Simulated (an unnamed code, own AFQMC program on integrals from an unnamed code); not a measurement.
# WHO (doublet): quantum Monte Carlo beside coupled cluster at distance W1–O2 = 4.121 Å, def2-SVP

How near does AFQMC come to the top of the ladder for WHO (doublet)?

The runs use the unnamed code, Gaussian basis, and an in-house AFQMC program on its integrals; all values are calculated; def2-SVP, frozen cores.

The runs, in order: CCSDT(Q) on UHF; PBE (unrestricted); PBE0 (unrestricted); B3LYP (unrestricted); CCSD(T) on ROHF; CCSDT(Q) on ROHF; Phaseless AFQMC, CISD trial on ROHF.

19 further runs of the same task are left out: 4 for a known fault of the program, 15 that didn't finish.

## (1) What is computed

The geometry derives from a PBE0/def2-TZVP stationary point (not a proven minimum). One bond is set to the value named and the two fragments are kept rigid. No spin-orbit coupling is included. Elements past krypton take def2 core potentials.

3 atoms, charge 0, spin multiplicity 2.

Atoms are counted from 1 here; the program's logs count them from 0.

Bond lengths: O2–H3 0.969 Å.

Coordinates:

```
W     0.0000   -0.1034    2.9067
O     0.0000   -0.3648   -1.2060
H     0.0000    0.4682   -1.7007
```

## (2) CCSDT(Q) on UHF

File in.yaml:

```yaml
crystal:
  periodic: [false, false, false]
  atoms:
    - {symbol: W, position_ang: [0.000000, -0.103383, 2.906693]}
    - {symbol: O, position_ang: [0.000000, -0.364809, -1.206006]}
    - {symbol: H, position_ang: [0.000000, 0.468192, -1.700687]}
basis:
  gaussian: {orbitals: def2-SVP}
magnetization: {spin_polarized: true, initial_magnetization: 1}
correlation: {method: ccsdt_q, electrons: outside_noble_gas}
```

Command:

```sh
$ dft run in.yaml --threads 1 --pin off --events-out ev --progress --plain --max-ram 24576MiB --backend cuda --devices 0, --max-vram 18GiB
```

Standard output:

```text
Functional definition: HF
  name "HF"
  cite "Fock, Z. Phys. 61, 126 (1930) doi:10.1007/BF01340294"
  parent pbe
  exchange = exact_x
  correlation = 0
860 factors; integrals over basis functions are off by at most 9.3e-8 eV
mean field evaluation 1: about -3838.6161 eV, gradient 3.7e1 eV
mean field evaluation 2: about -3838.6258 eV, gradient 3.7e1 eV
mean field evaluation 4: about -3842.0765 eV, gradient 2.4e1 eV
mean field evaluation 8: about -3846.4584 eV, gradient 2.2e0 eV
mean field evaluation 16: about -3851.2366 eV, gradient 1.2e0 eV
mean field evaluation 32: about -3852.4178 eV, gradient 1.1e-2 eV
mean field evaluation 64: about -3852.4301 eV, gradient 5.3e-2 eV
mean field evaluation 96: about -3840.7378 eV, gradient 3.0e1 eV
mean field evaluation 128: about -3847.4535 eV, gradient 4.1e-2 eV
mean field evaluation 160: about -3847.4534 eV, gradient 2.6e-2 eV
mean field evaluation 192: about -3845.9021 eV, gradient 2.2e-2 eV
mean field evaluation 224: about -3844.1685 eV, gradient 1.7e0 eV
mean field evaluation 256: about -3845.1207 eV, gradient 1.8e1 eV
mean field evaluation 288: about -3852.8623 eV, gradient 2.5e-6 eV
mean field evaluation 320: about -3852.4217 eV, gradient 6.7e-4 eV
mean field evaluation 352: about -3507.9390 eV, gradient 1.2e2 eV
mean field evaluation 384: about -3847.5965 eV, gradient 2.6e-4 eV
mean field evaluation 416: about -3852.8455 eV, gradient 9.0e-2 eV
mean field evaluation 448: about -3852.8642 eV, gradient 8.0e-4 eV
mean field evaluation 480: about -3852.8642 eV, gradient 5.3e-4 eV
mean field evaluation 512: about -3852.3379 eV, gradient 2.4e-1 eV
mean field evaluation 544: about -3852.4318 eV, gradient 6.6e-3 eV
mean field evaluation 576: about -3852.6022 eV, gradient 5.3e-1 eV
mean field evaluation 608: about -3852.8642 eV, gradient 2.6e-3 eV
mean field evaluation 640: about -3852.8642 eV, gradient 1.3e-4 eV
mean field evaluation 672: about -3852.6411 eV, gradient 1.9e0 eV
mean field evaluation 704: about -3852.8642 eV, gradient 3.6e-3 eV
mean field evaluation 736: about -3852.8642 eV, gradient 1.4e-3 eV
mean field evaluation 768: about -3852.4142 eV, gradient 5.7e-2 eV
mean field evaluation 800: about -3852.4309 eV, gradient 1.9e-2 eV
mean field evaluation 832: about -3852.6092 eV, gradient 3.8e-2 eV
mean field evaluation 864: about -3852.8642 eV, gradient 1.5e-3 eV
mean field evaluation 896: about -3852.6074 eV, gradient 2.0e-3 eV
mean field evaluation 928: about -3852.6462 eV, gradient 5.0e-1 eV
mean field evaluation 960: about -3852.7543 eV, gradient 1.0e0 eV
mean field evaluation 992: about -3852.8347 eV, gradient 1.3e0 eV
mean field evaluation 1024: about -3852.8642 eV, gradient 1.3e-4 eV
mean field evaluation 1056: about -3852.8594 eV, gradient 1.0e-1 eV
mean field evaluation 1088: about -3852.7365 eV, gradient 1.1e0 eV
mean field evaluation 1120: about -3852.8642 eV, gradient 4.4e-4 eV
mean field evaluation 1152: about -3852.8637 eV, gradient 2.2e-2 eV
mean field evaluation 1184: about -3852.8642 eV, gradient 1.1e-3 eV
mean field evaluation 1216: about -3851.3135 eV, gradient 7.8e0 eV
mean field evaluation 1248: about -3852.8642 eV, gradient 2.2e-4 eV
mean field evaluation 1280: about -3852.8642 eV, gradient 5.0e-4 eV
mean field evaluation 1312: about -3852.8585 eV, gradient 1.2e-1 eV
mean field evaluation 1344: about -3852.7759 eV, gradient 1.1e0 eV
mean field evaluation 1376: about -3852.8452 eV, gradient 3.4e-1 eV
mean field evaluation 1408: about -3852.8641 eV, gradient 9.3e-3 eV
mean field evaluation 1440: about -3852.8642 eV, gradient 2.6e-3 eV
mean field evaluation 1472: about -3852.8642 eV, gradient 1.2e-4 eV
mean field evaluation 1504: about -3852.8642 eV, gradient 3.5e-4 eV
mean field evaluation 1536: about -3852.8642 eV, gradient 2.3e-4 eV
mean field evaluation 1568: about -3852.8634 eV, gradient 9.4e-2 eV
mean field evaluation 1600: about -3852.8642 eV, gradient 1.0e-3 eV
mean field evaluation 1632: about -3852.8642 eV, gradient 5.7e-5 eV
mean field evaluation 1664: about -3852.6487 eV, gradient 1.3e0 eV
mean field evaluation 1696: about -3852.8628 eV, gradient 1.2e-1 eV
mean field evaluation 1728: about -3852.8604 eV, gradient 3.9e-1 eV
mean field evaluation 1760: about -3849.6230 eV, gradient 1.8e1 eV
mean field evaluation 1792: about -3850.4293 eV, gradient 9.1e0 eV
mean field evaluation 1824: about -3852.6016 eV, gradient 3.3e-3 eV
mean field evaluation 1856: about -3852.8508 eV, gradient 8.1e-3 eV
mean field evaluation 1888: about -3852.8489 eV, gradient 3.6e-3 eV
mean field evaluation 1920: about -3852.6041 eV, gradient 1.4e-1 eV
mean field evaluation 1952: about -3852.6159 eV, gradient 4.6e-2 eV
mean field evaluation 1984: about -3852.6839 eV, gradient 5.5e-3 eV
mean field evaluation 2016: about -3852.5990 eV, gradient 5.7e-1 eV
mean field evaluation 2048: about -3852.6849 eV, gradient 1.5e-1 eV
mean field evaluation 2080: about -3852.6032 eV, gradient 4.5e-3 eV
mean field evaluation 2112: about -3852.6047 eV, gradient 5.8e-2 eV
mean field evaluation 2144: about -3852.8585 eV, gradient 7.9e-3 eV
mean field evaluation 2176: about -3852.8635 eV, gradient 1.2e-1 eV
mean field evaluation 2208: about -3852.8585 eV, gradient 8.7e-3 eV
mean field evaluation 2240: about -3852.8624 eV, gradient 1.3e-1 eV
mean field evaluation 2272: about -3852.8589 eV, gradient 2.6e-2 eV
mean field evaluation 2304: about -3852.8640 eV, gradient 4.9e-2 eV
mean field evaluation 2336: about -3852.8590 eV, gradient 9.3e-3 eV
mean field evaluation 2368: about -3852.8642 eV, gradient 1.3e-2 eV
mean field evaluation 2400: about -3852.8482 eV, gradient 6.0e-4 eV
mean field evaluation 2432: about -3852.8519 eV, gradient 4.0e-3 eV
mean field evaluation 2464: about -3852.8595 eV, gradient 1.3e-1 eV
mean field evaluation 2496: about -3852.8519 eV, gradient 4.3e-3 eV
mean field evaluation 2528: about -3852.2547 eV, gradient 4.1e0 eV
mean field evaluation 2560: about -3852.8552 eV, gradient 4.2e-2 eV
mean field evaluation 2592: about -3852.8003 eV, gradient 6.2e-1 eV
mean field evaluation 2624: about -3852.8540 eV, gradient 2.0e-1 eV
mean field evaluation 2656: about -3852.4239 eV, gradient 2.1e-1 eV
mean field evaluation 2688: about -3852.4342 eV, gradient 9.7e-2 eV
mean field evaluation 2720: about -3852.4338 eV, gradient 2.7e-2 eV
mean field evaluation 2752: about -3852.4364 eV, gradient 6.3e-3 eV
mean field evaluation 2784: about -3852.6187 eV, gradient 1.2e0 eV
mean field evaluation 2816: about -3852.4225 eV, gradient 2.2e-1 eV
mean field evaluation 2848: about -3852.4316 eV, gradient 1.6e-1 eV
mean field evaluation 2880: about -3852.4291 eV, gradient 7.2e-2 eV
mean field evaluation 2912: about -3852.4315 eV, gradient 2.5e-1 eV
mean field evaluation 2944: about -3852.0915 eV, gradient 9.9e-3 eV
mean field evaluation 2976: about -3852.8639 eV, gradient 2.4e-2 eV
mean field evaluation 3008: about -3852.1043 eV, gradient 2.0e-1 eV
mean field evaluation 3040: about -3851.9142 eV, gradient 3.4e-1 eV
mean field evaluation 3072: about -3852.7617 eV, gradient 3.7e-1 eV
mean field evaluation 3104: about -3852.8603 eV, gradient 6.2e-3 eV
mean field evaluation 3136: about -3852.8642 eV, gradient 1.0e-2 eV
mean field evaluation 3168: about -3852.8600 eV, gradient 2.7e-2 eV
mean field evaluation 3200: about -3852.8626 eV, gradient 1.2e-1 eV
mean field evaluation 3232: about -3852.8377 eV, gradient 2.2e-1 eV
mean field evaluation 3264: about -3852.8624 eV, gradient 2.3e-1 eV
mean field evaluation 3296: about -3852.7616 eV, gradient 3.7e-1 eV
mean field evaluation 3328: about -3852.8617 eV, gradient 6.7e-3 eV
mean field evaluation 3360: about -3851.1577 eV, gradient 1.4e1 eV
mean field evaluation 3392: about -3850.6117 eV, gradient 8.2e0 eV
mean field evaluation 3424: about -3851.1350 eV, gradient 1.1e1 eV
mean field evaluation 3456: about -3848.8674 eV, gradient 1.2e1 eV
mean field evaluation 3488: about -3851.2950 eV, gradient 7.8e0 eV
mean field evaluation 3520: about -3851.1758 eV, gradient 1.4e1 eV
mean field evaluation 3552: about -3850.2823 eV, gradient 9.7e0 eV
mean field evaluation 3584: about -3851.7682 eV, gradient 7.1e0 eV
mean field evaluation 3616: about -3850.2354 eV, gradient 1.2e1 eV
mean field evaluation 3648: about -3851.1609 eV, gradient 7.7e0 eV
mean field evaluation 3680: about -3852.6252 eV, gradient 3.0e-6 eV
mean field -3852.86422945 eV, -141.5901488670 hartree, gradient 1.3e-10 eV, S^2 3.230187; 49 other end points of the search recorded, 0 dependent functions left out
determinant -3852.86422945 eV, -141.5901488670 hartree, with singles and doubles -3859.90989122 eV, -141.8490721614 hartree
determinant -3852.86416323 eV, -141.5901464336 hartree, with singles and doubles -3859.90935959 eV, -141.8490526243 hartree
determinant -3852.86226626 eV, -141.5900767212 hartree, with singles and doubles -3859.90903199 eV, -141.8490405855 hartree
determinant -3852.86158177 eV, -141.5900515666 hartree, with singles and doubles -3859.90871172 eV, -141.8490288157 hartree
determinant -3852.85070158 eV, -141.5896517270 hartree, with singles and doubles -3859.90046453 eV, -141.8487257369 hartree
determinant -3852.84940564 eV, -141.5896041021 hartree, with singles and doubles -3859.88760822 eV, -141.8482532761 hartree
determinant -3852.84818454 eV, -141.5895592276 hartree, with singles and doubles -3859.88664671 eV, -141.8482179413 hartree
determinant -3852.62793516 eV, -141.5814652121 hartree, with singles and doubles -3859.75789940 eV, -141.8434865652 hartree
determinant -3852.62520527 eV, -141.5813648904 hartree, with singles and doubles -3859.75417993 eV, -141.8433498771 hartree
determinant -3852.60739008 eV, -141.5807101943 hartree, with singles and doubles -3859.73103037 eV, -141.8424991464 hartree
determinant -3852.60150756 eV, -141.5804940157 hartree, with singles and doubles -3859.74354257 eV, -141.8429589612 hartree
determinant -3852.43641905 eV, -141.5744271250 hartree, with singles and doubles -3859.59778114 eV, -141.8376023275 hartree
determinant -3852.43448320 eV, -141.5743559839 hartree, with singles and doubles -3859.59463167 eV, -141.8374865868 hartree
determinant -3852.43203035 eV, -141.5742658433 hartree, with singles and doubles -3859.58717046 eV, -141.8372123923 hartree
determinant -3852.43196766 eV, -141.5742635395 hartree, with singles and doubles -3859.58675413 eV, -141.8371970924 hartree
determinant -3852.43108288 eV, -141.5742310244 hartree, with singles and doubles -3859.58592126 eV, -141.8371664848 hartree
determinant -3852.43055880 eV, -141.5742117648 hartree, with singles and doubles -3859.58347554 eV, -141.8370766065 hartree
determinant -3852.42171983 eV, -141.5738869384 hartree, with singles and doubles -3859.56957240 eV, -141.8365656755 hartree
determinant -3852.41805180 eV, -141.5737521411 hartree, with singles and doubles -3859.56498935 eV, -141.8363972513 hartree
determinant -3852.10869415 eV, -141.5623834568 hartree, with singles and doubles -3859.04491918 eV, -141.8172850252 hartree
determinant -3852.09154236 eV, -141.5617531405 hartree, with singles and doubles -3859.02291814 eV, -141.8164765020 hartree
determinant -3852.01273563 eV, -141.5588570464 hartree, with singles and doubles -3859.03151255 eV, -141.8167923409 hartree
determinant -3847.59652101 eV, -141.3965641525 hartree, with singles and doubles -3847.59652101 eV, -141.3965641525 hartree
determinant -3852.86422945 eV, -141.5901488670 hartree, with singles and doubles -3860.57942366 eV, -141.8736770247 hartree
determinant -3852.86416323 eV, -141.5901464336 hartree, with singles and doubles -3860.57967011 eV, -141.8736860815 hartree
determinant -3852.86226626 eV, -141.5900767212 hartree, with singles and doubles -3860.57000038 eV, -141.8733307258 hartree
determinant -3852.86158177 eV, -141.5900515666 hartree, with singles and doubles -3860.57025191 eV, -141.8733399692 hartree
determinant -3852.85070158 eV, -141.5896517270 hartree, with singles and doubles -3860.59253511 eV, -141.8741588617 hartree
determinant -3852.84940564 eV, -141.5896041021 hartree, with singles and doubles -3860.56532211 eV, -141.8731588023 hartree
determinant -3852.84818454 eV, -141.5895592276 hartree, with singles and doubles -3860.56712646 eV, -141.8732251111 hartree
determinant -3852.62793516 eV, -141.5814652121 hartree, with singles and doubles -3860.07537517 eV, -141.8551535844 hartree
determinant -3852.62520527 eV, -141.5813648904 hartree, with singles and doubles -3860.07008302 eV, -141.8549591014 hartree
determinant -3852.60739008 eV, -141.5807101943 hartree, with singles and doubles -3860.05348749 eV, -141.8543492272 hartree
determinant -3852.60150756 eV, -141.5804940157 hartree, with singles and doubles -3860.06771864 eV, -141.8548722122 hartree
determinant -3852.43641905 eV, -141.5744271250 hartree, with no singles and doubles
determinant -3852.43448320 eV, -141.5743559839 hartree, with no singles and doubles
determinant -3852.43203035 eV, -141.5742658433 hartree, with no singles and doubles
determinant -3852.43196766 eV, -141.5742635395 hartree, with no singles and doubles
determinant -3852.43108288 eV, -141.5742310244 hartree, with no singles and doubles
determinant -3852.43055880 eV, -141.5742117648 hartree, with no singles and doubles
determinant -3852.42171983 eV, -141.5738869384 hartree, with no singles and doubles
determinant -3852.41805180 eV, -141.5737521411 hartree, with no singles and doubles
determinant -3847.59652101 eV, -141.3965641525 hartree, with singles and doubles -3859.86891974 eV, -141.8475664873 hartree
determinant -3852.10869415 eV, -141.5623834568 hartree, with singles and doubles -3859.05839138 eV, -141.8177801193 hartree
determinant -3852.09154236 eV, -141.5617531405 hartree, with singles and doubles -3859.03714481 eV, -141.8169993225 hartree
determinant -3852.01273563 eV, -141.5588570464 hartree, with singles and doubles -3859.04528916 eV, -141.8172986217 hartree
5 core orbitals not correlated: weight in the atoms' cores, before any rotation towards them, 0.999 or more for the frozen orbitals, at most 0.000 for the correlated occupied ones
[... 1 line left out ...]
second order -5.97004731 eV of doubles, -0.00000000 eV of singles
[... 372 lines left out ...]
the amplitudes didn't converge, or were refused; trying again from the screening CCSD amplitudes
[... 355 lines left out ...]
Error: not converged in 300 cycles: update norm 1.403e-3, energy change 1.344e-4 eV, smallest ratio of the change in the update to the step in singles and doubles: 1.4e-2
```

Run time: 65 s. Hardware: 1 × NVIDIA H100 80GB HBM3 with 1 thread of AMD EPYC 7R13 (Zen 3), shared host; peak host memory 1.6 GiB.

The run did not converge; it gives no energy for the table.

## (3) PBE (unrestricted)

Edit in.yaml of step 2 so:

```diff
@@ -9,2 +9,3 @@
 magnetization: {spin_polarized: true, initial_magnetization: 1}
-correlation: {method: ccsdt_q, electrons: outside_noble_gas}
+hamiltonian: {xc: {name: PBE}}
+output: {orbitals: {seedname: orbitals}}
```

Command:

```sh
$ dft run in.yaml --threads 1 --pin off --events-out ev --progress --plain --max-ram 8192MiB --backend cpu
```

Standard output, shortened:

```text
Functional definition: PBE
  name "PBE"
  cite "Perdew, Burke & Ernzerhof, Phys. Rev. Lett. 77, 3865 (1996) doi:10.1103/PhysRevLett.77.3865"
  parent pbe
[...]
508 factors; their error is unknown
[...]
mean field -3877.72875573 eV, -142.5039033541 hartree, gradient 3.9e-6 eV, S^2 3.181381; 29 other end points of the search recorded, 0 dependent functions left out
reference -3877.72879074 eV, -142.5039046409 hartree; 12, 11 occupied and 39, 40 virtual orbitals, 508 factors
Total energy: -3877.72879074 eV, -142.5039046409 hartree
```

Run time: 3.5 min. Hardware: 1 thread of AMD EPYC 7R13 (Zen 3), shared host; peak memory 1.6 GiB.

From the report: ⟨S²⟩ of the determinant 3.181 (pure doublet: 0.75). The determinant is far from a pure spin state, so its energy mixes those of several spin states (harmless only where they are near-degenerate, as at dissociation).

## (4) PBE0 (unrestricted)

Edit in.yaml of step 3 so:

```diff
@@ -9,3 +9,3 @@
 magnetization: {spin_polarized: true, initial_magnetization: 1}
-hamiltonian: {xc: {name: PBE}}
+hamiltonian: {xc: {name: PBE0}}
 output: {orbitals: {seedname: orbitals}}
```

Same command.

Standard output, shortened:

```text
Functional definition: PBE0
  name "PBE0"
  cite "Adamo & Barone, J. Chem. Phys. 110, 6158 (1999) doi:10.1063/1.478522"
  cite "Perdew, Burke & Ernzerhof, Phys. Rev. Lett. 77, 3865 (1996) doi:10.1103/PhysRevLett.77.3865"
  parent pbe
[...]
499 factors; integrals over basis functions are off by at most 6.0e-4 eV
[...]
mean field -3876.57127939 eV, -142.4613668830 hartree, gradient 2.2e-6 eV, S^2 3.272151; 25 other end points of the search recorded, 0 dependent functions left out
reference -3876.57130459 eV, -142.4613678093 hartree; 12, 11 occupied and 39, 40 virtual orbitals, 499 factors
Total energy: -3876.57130459 eV, -142.4613678093 hartree
```

Wall time 3.5 min (1 thread of AMD EPYC 7R13 (Zen 3), shared host); peak memory 1.6 GiB.

From the report: ⟨S²⟩ of the determinant 3.272 (pure doublet: 0.75). The determinant is far from a pure spin state, so its energy mixes those of several spin states (harmless only where they are near-degenerate, as at dissociation).

## (5) B3LYP (unrestricted)

Edit in.yaml of step 4 so:

```diff
@@ -9,3 +9,2 @@
 magnetization: {spin_polarized: true, initial_magnetization: 1}
-hamiltonian: {xc: {name: PBE0}}
-output: {orbitals: {seedname: orbitals}}
+hamiltonian: {xc: {name: B3LYP}}
```

Same command.

Standard output, shortened:

```text
Functional definition: B3LYP
  name "B3LYP"
  cite "Stephens, Devlin, Chabalowski & Frisch, J. Phys. Chem. 98, 11623 (1994) doi:10.1021/j100096a001"
  cite "Becke, Phys. Rev. A 38, 3098 (1988) doi:10.1103/PhysRevA.38.3098"
  cite "Lee, Yang & Parr, Phys. Rev. B 37, 785 (1988) doi:10.1103/PhysRevB.37.785"
  cite "Vosko, Wilk & Nusair, Can. J. Phys. 58, 1200 (1980) doi:10.1139/p80-159"
[...]
499 factors; integrals over basis functions are off by at most 6.0e-4 eV
[...]
mean field -3879.82969271 eV, -142.5811113641 hartree, gradient 6.7e-6 eV, S^2 3.113373; 26 other end points of the search recorded, 0 dependent functions left out
reference -3879.82988970 eV, -142.5811186033 hartree; 12, 11 occupied and 39, 40 virtual orbitals, 499 factors
Total energy: -3879.82988970 eV, -142.5811186033 hartree
```

Wall time 3.3 min (1 thread of AMD EPYC 7R13 (Zen 3), shared host); peak memory 1.6 GiB.

From the report: ⟨S²⟩ of the determinant 3.113 (pure doublet: 0.75). The determinant is far from a pure spin state, so its energy mixes those of several spin states (harmless only where they are near-degenerate, as at dissociation).

(Continued in part 2 of 2.)
